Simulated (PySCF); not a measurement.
# CuF (SMILES [F][Cu]) at PBE/def2-TZVPP

Aim: the energy change on altering one bond length of CuF at PBE/def2-TZVPP, from 2 runs. 

The calculation is run with PySCF 2.14.0.

2 further runs of the same task are left out: 2 set aside as unsound or not needed.

**Experimental background.**

NIST CCCBDB quotes, for the gas: dipole moment 5.77 D.

The results are compared with them further down.

### 1 The molecule

CuF: 2 atoms, total charge 0, spin state singlet. SMILES: `[F][Cu]`. The shape is that of a PBE0-D4/def2-TZVP optimisation.

Bond lengths: F1–Cu2 1.765 Å.

### 2 The energy at PBE/def2-TZVPP

Input file run.py:

```python
from pyscf import gto, dft

mol = gto.M(
    atom='''
F      1.419203    -0.508223     0.712578
Cu    -1.419203     0.508223    -0.712578
''',
    verbose=4,
    max_memory=1860,
    basis='def2-tzvpp',
    charge=0,
    unit='bohr',
    spin=0,
)

calc0 = dft.RKS(mol, xc='pbe')
calc0.grids.level = 5
calc0.conv_tol = 1e-10
calc0.kernel()
if not calc0.converged:
    calc0 = calc0.newton().run(calc0.mo_coeff, calc0.mo_occ)

energy = calc0.e_tot
print('Final energy', energy)
```

The run is started by

```console
$ OMP_NUM_THREADS=1 python run.py
```

Log:

```text
PySCF version 2.14.0

[INPUT] num. atoms = 2
[INPUT] num. electrons = 38
[INPUT] charge = 0
[INPUT] spin (= nelec alpha-beta = 2S) = 0
[INPUT] symmetry False subgroup None
[INPUT] Mole.unit = bohr
[INPUT] Symbol           X                Y                Z      unit          X                Y                Z       unit  Magmom
[INPUT]  1 F      0.751009885269  -0.268940029665   0.377080038603 AA    1.419203000000  -0.508223000000   0.712578000000 Bohr   0.0
[INPUT]  2 Cu    -0.751009885269   0.268940029665  -0.377080038603 AA   -1.419203000000   0.508223000000  -0.712578000000 Bohr   0.0

nuclear repulsion = 78.2659513687379
number of shells = 29
number of NR pGTOs = 157
number of NR cGTOs = 95
basis = def2-tzvpp
ecp = {}

******** <class 'pyscf.dft.rks.RKS'> ********
method = RKS
initial guess = minao
damping factor = 0
level_shift factor = 0
DIIS = <class 'pyscf.scf.diis.CDIIS'>
diis_start_cycle = 1
diis_space = 8
diis_damp = 0
SCF conv_tol = 1e-10
SCF conv_tol_grad = None
SCF max_cycles = 50
direct_scf = True
direct_scf_tol = 1e-13
XC library pyscf.dft.libxc version 7.0.0
    S. Lehtola, C. Steigemann, M. J.T. Oliveira, and M. A.L. Marques.,  SoftwareX 7, 1–5 (2018)
XC functionals = pbe
    J. P. Perdew, K. Burke, and M. Ernzerhof.,  Phys. Rev. Lett. 77, 3865 (1996)
    J. P. Perdew, K. Burke, and M. Ernzerhof.,  Phys. Rev. Lett. 78, 1396 (1997)
    J. P. Perdew, K. Burke, and M. Ernzerhof.,  Phys. Rev. Lett. 77, 3865 (1996)
    J. P. Perdew, K. Burke, and M. Ernzerhof.,  Phys. Rev. Lett. 78, 1396 (1997)
radial grids:
    Treutler-Ahlrichs [JCP 102, 346 (1995); DOI:10.1063/1.469408] (M4) radial grids

becke partition: Becke, JCP 88, 2547 (1988); DOI:10.1063/1.454033
pruning grids: <function nwchem_prune>
grids dens level: 5
symmetrized grids: False
atomic radii adjust function: <function treutler_atomic_radii_adjust>
small_rho_cutoff = 0
Set gradient conv threshold to 1e-05
Initial guess from minao.
tot grids = 88616
init E= -1739.64720580001
  HOMO = -0.000412452978564493  LUMO = 0.00161602527363935  gap/eV = 0.05520
cycle= 1 E= -1736.04490844821  delta_E=  3.6  |g|= 6.23  |ddm|= 2.12
  HOMO = -0.532848474266952  LUMO = -0.489032890277327  gap/eV = 1.19228
cycle= 2 E= -1716.80971224698  delta_E= 19.2  |g|= 12.2  |ddm|=  7.1
  HOMO = -0.735486501506903  LUMO = -0.27146698714688  gap/eV = 12.62661
cycle= 3 E= -1738.11533328627  delta_E= -21.3  |g|= 4.25  |ddm|= 6.52
  HOMO = -0.0974921854475668  LUMO = -0.0823642929963869  gap/eV = 0.41165
cycle= 4 E= -1733.21864358026  delta_E=  4.9  |g|= 5.14  |ddm|= 3.66
  HOMO = -0.368824087273221  LUMO = -0.166333545585438  gap/eV = 5.51005
cycle= 5 E= -1739.88369198378  delta_E= -6.67  |g|= 1.27  |ddm|= 3.29
  HOMO = -0.209238682873178  LUMO = -0.157033987600805  gap/eV = 1.42056
cycle= 6 E= -1740.01664319493  delta_E= -0.133  |g|= 0.497  |ddm|= 1.09
  HOMO = -0.223211171592185  LUMO = -0.151269838090521  gap/eV = 1.95762
cycle= 7 E= -1740.071702472  delta_E= -0.0551  |g|= 0.0813  |ddm|= 0.445
  HOMO = -0.218094332625565  LUMO = -0.14934339389653  gap/eV = 1.87081
cycle= 8 E= -1740.0726129271  delta_E= -0.00091  |g|= 0.0314  |ddm|= 0.058
  HOMO = -0.219423946415226  LUMO = -0.14922685370329  gap/eV = 1.91016
cycle= 9 E= -1740.07269115184  delta_E= -7.82e-05  |g|= 0.0101  |ddm|= 0.0123
  HOMO = -0.220035962512082  LUMO = -0.149419850983698  gap/eV = 1.92156
cycle= 10 E= -1740.07270561805  delta_E= -1.45e-05  |g|= 0.00271  |ddm|= 0.00749
  HOMO = -0.219831206713061  LUMO = -0.149323247554307  gap/eV = 1.91862
cycle= 11 E= -1740.07270656519  delta_E= -9.47e-07  |g|= 0.000338  |ddm|= 0.00161
  HOMO = -0.219835988175872  LUMO = -0.149327889974082  gap/eV = 1.91862
cycle= 12 E= -1740.07270657446  delta_E= -9.27e-09  |g|= 0.000104  |ddm|= 0.000173
  HOMO = -0.219841550799378  LUMO = -0.149329678123046  gap/eV = 1.91873
cycle= 13 E= -1740.07270657575  delta_E= -1.29e-09  |g|= 2.33e-05  |ddm|= 4.55e-05
  HOMO = -0.219843313965215  LUMO = -0.149330550518521  gap/eV = 1.91875
cycle= 14 E= -1740.07270657581  delta_E= -5.73e-11  |g|= 9.67e-07  |ddm|= 1.08e-05
  HOMO = -0.219843423427512  LUMO = -0.149330606393811  gap/eV = 1.91875
Extra cycle  E= -1740.07270657581  delta_E= -3.18e-12  |g|= 2.76e-06  |ddm|= 2.66e-06
converged SCF energy = -1740.07270657581
Final energy -1740.0727065758117
```

Wall time 7.8 s (1 thread of Arm Neoverse V2, shared host); peak memory 0.46 GiB.

### 3 The distorted shape

Input file input.py:

```python
from pyscf import gto, dft

mol = gto.Mole()
mol.atom = '''
F        1.501988      -0.537869       0.754144
Cu      -0.751010       0.268940      -0.377080
'''
mol.verbose = 3
mol.basis = 'def2-tzvpp'
mol.max_memory = 1860
mol.build()

mf = dft.RKS(mol)
mf.xc = 'pbe'
mf.grids.level = 5
mf.conv_tol = 1e-10
mf.kernel()
if not mf.converged:
    mf = mf.newton().run(mf.mo_coeff, mf.mo_occ)

e_final = mf.e_tot
print('E(%s) = %.9f' % ('PBE', e_final))
```

The run is started by

```console
$ OMP_NUM_THREADS=1 python input.py
```

Log:

```text
converged SCF energy = -1739.99885974211
E(PBE) = -1739.998859742
```

Run time: 9.3 s. Hardware: 1 thread of Arm Neoverse V2, shared host; peak memory 0.46 GiB.

### 4 Results

At PBE/def2-TZVPP:

| quantity | value |
| --- | --- |
| first shape: total energy | -1740.07271 Eh |
| first shape: dipole moment | 4.58 D |
| first shape: HOMO energy | -5.98 eV |
| first shape: LUMO energy | -4.06 eV |
| first shape: HOMO–LUMO gap | 1.92 eV |
| distorted shape: total energy | -1739.99886 Eh |
| distorted shape: dipole moment | 6.92 D |
| distorted shape: HOMO energy | -5.80 eV |
| distorted shape: LUMO energy | -5.15 eV |
| distorted shape: HOMO–LUMO gap | 0.65 eV |
| energy change with the F1–Cu2 bond stretched from 1.765 to 2.647 Å | 2.009 eV |

**Reading.** With the F1–Cu2 bond stretched from 1.765 to 2.647 Å the energy rises by 2.01 eV (194 kJ/mol). The first shape isn't relaxed at this level, so the change isn't measured from a minimum. A restricted reference can't describe the breaking bond well at this length. Experiment gives 5.77 D for the dipole moment (NIST CCCBDB), so the computed value is 1.19 D (21 %) too low.
